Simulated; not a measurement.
The system is Cu3O2.

```xyz
5
Lattice="-2.0230 2.0230 3.6736 2.0230 -2.0230 3.6736 2.0230 2.0230 -3.6736" Properties=species:S:1:pos:R:3 pbc="T T T"
Cu    0.0000    0.0000    0.0000
Cu    0.0000    2.0230    1.8368
Cu    2.0230    0.0000    1.8368
O     0.0000    2.0230    0.0000
O     2.0230    0.0000    0.0000
```

The cell comes from a database or a generator and needn't be the stable form of this composition.

Base run:

```yaml
Program: an electronic-structure code
Functional: BLYP
Potentials_or_basis: built-in PAW
Cutoff: "420 eV (not typed: the program's choice for these potentials)"
k_mesh: 9 × 9 × 9
Occupations: fermi-dirac, width 0.05 eV
Spin: no spin polarisation
```

Its results: band gap on the k mesh none (metal or under the smearing width); pressure 6.4 GPa.

Question: After a change of settings the same cell gave: band gap on the k mesh none (metal or under the smearing width); pressure 5.4 GPa. Which change was it?
A. functional from BLYP to r2SCAN; cutoff from 420 eV (not typed: the program's choice for these potentials) to 500 eV (not typed: the program's choice for these potentials)
B. functional from BLYP to PBEsol
C. functional from BLYP to RPBE
D. functional from BLYP to LDA

Answer: C.

Caveats: an odd number of electrons without spin polarisation forces a metal; a magnetic or distorted state may lie lower; the run has no spin polarisation; semilocal functionals often make such compounds metallic where correlation or magnetic order opens a gap, which also shifts bond lengths; the PAW data sets come from PBE, with cores solved anew for the run's functional, which leaves a small shift of forces and pressure; the density of states is complete only up to the lowest level of the last band computed.

Runs at the PBE level aren't shown here.

Cost: 6 timed runs behind this (inputs of 5 atoms) needed 22 to 50 s of wall time each (median 24 s), on 2 threads of Arm Neoverse V1. Launch command: `dft run input.yaml --threads 2 --pin off --max-ram 5632MiB --backend cpu --events-out ev --progress --plain --runs-dir out`. The hosts were shared, so the times are rough. The program was a development build.
